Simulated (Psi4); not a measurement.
# M06-2X/def2-TZVP (core potential) run of PbO (SMILES [O][Pb])

What is the vertical singlet–triplet gap of PbO at M06-2X/def2-TZVP (core potential)? 

The calculation is run with Psi4 1.11.

5 further runs of the same task are left out: 4 that didn't finish, 1 set aside as unsound or not needed.

**Experimental background.**

The most precise values concern the v = 5 level of the excited C′ state of ²⁰⁸PbO. Double-resonance laser spectroscopy of the a–C′ band, on isotopically enriched vapour at 973 K, gives a rotational constant B₅ = 0.2395 ± 0.0003 cm⁻¹ [1]. Vibrational averaging puts B₅ below the equilibrium constant of C′. The vibrational energy is G(5) = 2625.1 ± 0.1 cm⁻¹, taking Te = 24947 cm⁻¹ from earlier work [1]; a revised Te would shift G(5) equally in the opposite sense.

Four other states were seen in emission to the ground state X from flames of lead vapour and ozone at 500–600 K [2]. The a–X (0,0) band lies at 15912 cm⁻¹ from a fit to band heads, and the B–X (0,0) head was observed at 22178 cm⁻¹ [2]. The terms linear in v′ are 478.4 cm⁻¹ for a and 502.0 cm⁻¹ for B, with quadratic terms of −2.5 and −3.8 cm⁻¹ [2]. The authors regard earlier literature constants for a, A and B as better determined than their own [2]. Minimum-to-minimum energies lie above the (0,0) positions by roughly 0.01–0.02 eV, since X has the larger zero-point energy.

For A, the part of the emission that follows laser excitation of the ozone gives a (0,0) head at 19708 cm⁻¹ and a linear term of 441.9 cm⁻¹, under a tentative assignment [2]. Individual heads depart from the A and b fits by up to several tens of cm⁻¹ [2].

The b state has a linear term of 441.0 cm⁻¹ and a head at 16297 cm⁻¹ assigned as (0,0) [2]. This assignment is tentative: the numbering rests on band positions without isotope shifts and could be off by a whole vibrational quantum.

Sources

[1] "Preparation and detection of states with simultaneous spin alignment and molecular orientation in PbO" (2008, arXiv:0807.4851)
[2] "A Study of the Chemiluminescence of the Pb + O3 Reactions" (1976, doi:10.6028/jres.080A.018)

This is context; the session makes no direct comparison.

## (1) The structure to begin with

PbO: 2 atoms, total charge 0, spin state singlet. SMILES: `[O][Pb]`. Geometry: the measured bond length.

Bond lengths: O1–Pb2 1.922 Å.

## (2) The energy at M06-2X/def2-TZVP (core potential)

File opb.xyz:

```xyz
2
OPb
O      0.000000     0.000000     0.000000
Pb     0.000000     0.000000     1.921813
```

File job.py:

```python
import psi4

psi4.set_memory(1600000000)
psi4.set_num_threads(1)
psi4.core.set_output_file('psi4.out', False)

with open('opb.xyz') as f:
    atoms = ''.join(f.readlines()[2:])
mol = psi4.geometry('0 1\n' + atoms + 'symmetry c1')

psi4.set_options({
    'basis': 'def2-TZVP',
    'reference': 'rks',
    'puream': True,
    'e_convergence': 1e-09,
    'd_convergence': 1e-08,
    'scf_type': 'pk',
    'dft_radial_points': 99,
    'dft_spherical_points': 590,
})

result, w = psi4.energy("m06-2x", return_wfn=True)
psi4.oeprop(w, "MULLIKEN_CHARGES", "LOWDIN_CHARGES", "QUADRUPOLE")
print('E =', round(result, 9))
```

The run is started by

```console
$ python job.py
```

psi4.out, cut to the lines that bear on the results:

```text
[...]
    !!!  WARNING: ECP capability is in beta. Please check occupations closely.  !!!
[...]
  Running in c1 symmetry.
[...]
  Nuclear repulsion =   48.462149583710804
[...]
  Multiplicity = 1
[...]
  Nalpha       = 15
  Nbeta        = 15
[...]
    Number of basis functions: 81
[...]
 WARNING: Atomic UHF is not converging! Try casting from a smaller basis or call Rob at CCMST.
   -------------------------
[...]
   @RKS iter   1:  -267.49080804871062   -1.26020e+00   1.23007e-02 ADIIS/DIIS
[...]
   @RKS iter  13:  -267.94579567536175   -1.06297e-11   5.85362e-09 DIIS
[...]
    Orbital Energies [Eh]
    ---------------------
    Doubly Occupied:
       1A    -19.566731     2A     -5.716840     3A     -3.519583
       4A     -3.519583     5A     -3.504226     6A     -1.028104
       7A     -0.967195     8A     -0.967195     9A     -0.954713
      10A     -0.954713    11A     -0.886010    12A     -0.530397
      13A     -0.313130    14A     -0.313130    15A     -0.311266
[...]
  @RKS Final Energy:  -267.94579567536175
   => Energetics <=
    Nuclear Repulsion Energy =             48.4621495837108043
    One-Electron Energy =                -536.9841008252599295
    Two-Electron Energy =                 232.5127669452109274
    DFT Exchange-Correlation Energy =     -11.9366113790235939
    Empirical Dispersion Energy =           0.0000000000000000
    VV10 Nonlocal Energy =                  0.0000000000000000
    Total Energy =                       -267.9457956753617509
[...]
 Multipole Moments:
 ------------------------------------------------------------------------------------
     Multipole            Electronic (a.u.)      Nuclear  (a.u.)        Total (a.u.)
 ------------------------------------------------------------------------------------
 L = 1.  Multiply by 2.5417464519 to convert [e a0] to [Debye]
 Dipole X            :         -0.0000002            0.0000000           -0.0000002
 Dipole Y            :         -0.0000000            0.0000000           -0.0000000
 Dipole Z            :         23.3808574          -21.2728729            2.1079844
 Magnitude           :                                                    2.1079844
 L = 2.  Multiply by 1.3450342976 to convert [e a0^2] to [Debye ang]
 Quadrupole XX       :        -22.1282059            0.0000000          -22.1282059
 Quadrupole XY       :         -0.0000001            0.0000000           -0.0000001
[...]
  Mulliken Charges: (a.u.)
   Center  Symbol    Alpha    Beta     Spin     Total
       1     O     4.36457  4.36457  0.00000 -0.72913
       2    PB    10.63543 10.63543  0.00000  0.72913
   Total alpha = 15.00000, Total beta = 15.00000, Total charge =  0.00000
  Lowdin Charges: (a.u.)
   Center  Symbol    Alpha    Beta     Spin     Total
       1     O     4.27622  4.27622  0.00000 -0.55244
       2    PB    10.72378 10.72378  0.00000  0.55244
  Total alpha = 15.00000, Total beta = 15.00000, Total charge = -0.00000
```

On the terminal:

```text
E = -267.945795675
```

It took 21 s on 1 thread of Intel Xeon at 2.50GHz (Skylake/Cascade Lake), shared host; peak memory 0.85 GiB.

## (3) The triplet, same level

File input.dat:

```
memory 1.6 GB

molecule m {
  0 3
  O      0.000000     0.000000     0.000000
  Pb     0.000000     0.000000     1.921813
  units angstrom
  symmetry c1
}

set {
  basis                def2-TZVP
  reference            uks
  puream               true
  e_convergence        1e-09
  d_convergence        1e-08
  scf_type             pk
  dft_radial_points    99
  dft_spherical_points 590
  maxiter              100
}

e_tot, wfn = energy("m06-2x", return_wfn=True)
oeprop(wfn, "MAYER_INDICES", "QUADRUPOLE", "LOWDIN_CHARGES", title="M06-2X")
print_variables()
```

The run is started by

```console
$ psi4 -n 1 input.dat output.dat
```

output.dat, cut to the lines that bear on the results:

```text
[...]
    !!!  WARNING: ECP capability is in beta. Please check occupations closely.  !!!
[...]
  Running in c1 symmetry.
[...]
  Nuclear repulsion =   48.462149583710804
[...]
  Multiplicity = 3
[...]
  Nalpha       = 16
  Nbeta        = 14
[...]
    Number of basis functions: 81
[...]
 WARNING: Atomic UHF is not converging! Try casting from a smaller basis or call Rob at CCMST.
   -------------------------
[...]
   @UKS iter   1:  -267.50610331215677   -1.27550e+00   1.04520e-02 ADIIS/DIIS
[...]
   @UKS iter  16:  -267.85658757032513   -2.27374e-12   6.57071e-09 DIIS
[...]
   @S^2 Observed:                2.019020648E+00
[...]
  @UKS Final Energy:  -267.85658757032513
   => Energetics <=
    Nuclear Repulsion Energy =             48.4621495837108043
    One-Electron Energy =                -536.2746858289167449
    Two-Electron Energy =                 231.8779921287193133
    DFT Exchange-Correlation Energy =     -11.9220434538384890
    Empirical Dispersion Energy =           0.0000000000000000
    VV10 Nonlocal Energy =                  0.0000000000000000
    Total Energy =                       -267.8565875703251322
[...]
 Multipole Moments:
 ------------------------------------------------------------------------------------
     Multipole            Electronic (a.u.)      Nuclear  (a.u.)        Total (a.u.)
 ------------------------------------------------------------------------------------
 L = 1.  Multiply by 2.5417464519 to convert [e a0] to [Debye]
 Dipole X            :          0.0000137            0.0000000            0.0000137
 Dipole Y            :          0.0000042            0.0000000            0.0000042
 Dipole Z            :         22.6223227          -21.2728729            1.3494498
 Magnitude           :                                                    1.3494498
 L = 2.  Multiply by 1.3450342976 to convert [e a0^2] to [Debye ang]
 Quadrupole XX       :        -26.6043667            0.0000000          -26.6043667
 Quadrupole XY       :         -0.3580648            0.0000000           -0.3580648
[...]
```

It took 29 s on 1 thread of Intel Xeon at 2.50GHz (Skylake/Cascade Lake), shared host; peak memory 0.86 GiB.

## (4) Outcome

At M06-2X/def2-TZVP (core potential):

| quantity | value |
| --- | --- |
| singlet: total energy | -267.94580 Eh |
| singlet: dipole moment | 5.36 D |
| singlet: HOMO energy | -8.47 eV |
| singlet: LUMO energy | -1.41 eV |
| singlet: HOMO–LUMO gap | 7.06 eV |
| triplet: total energy | -267.85659 Eh |
| triplet: dipole moment | 3.43 D |
| triplet: HOMO energy (highest over α and β) | -5.43 eV |
| triplet: LUMO energy (lowest over α and β) | -3.53 eV |
| triplet: ⟨S²⟩ | 2.019 |
| vertical energy of the triplet above the singlet | 2.427 eV |

What this shows: At this shape the triplet lies 2.43 eV (234 kJ/mol) above the singlet.
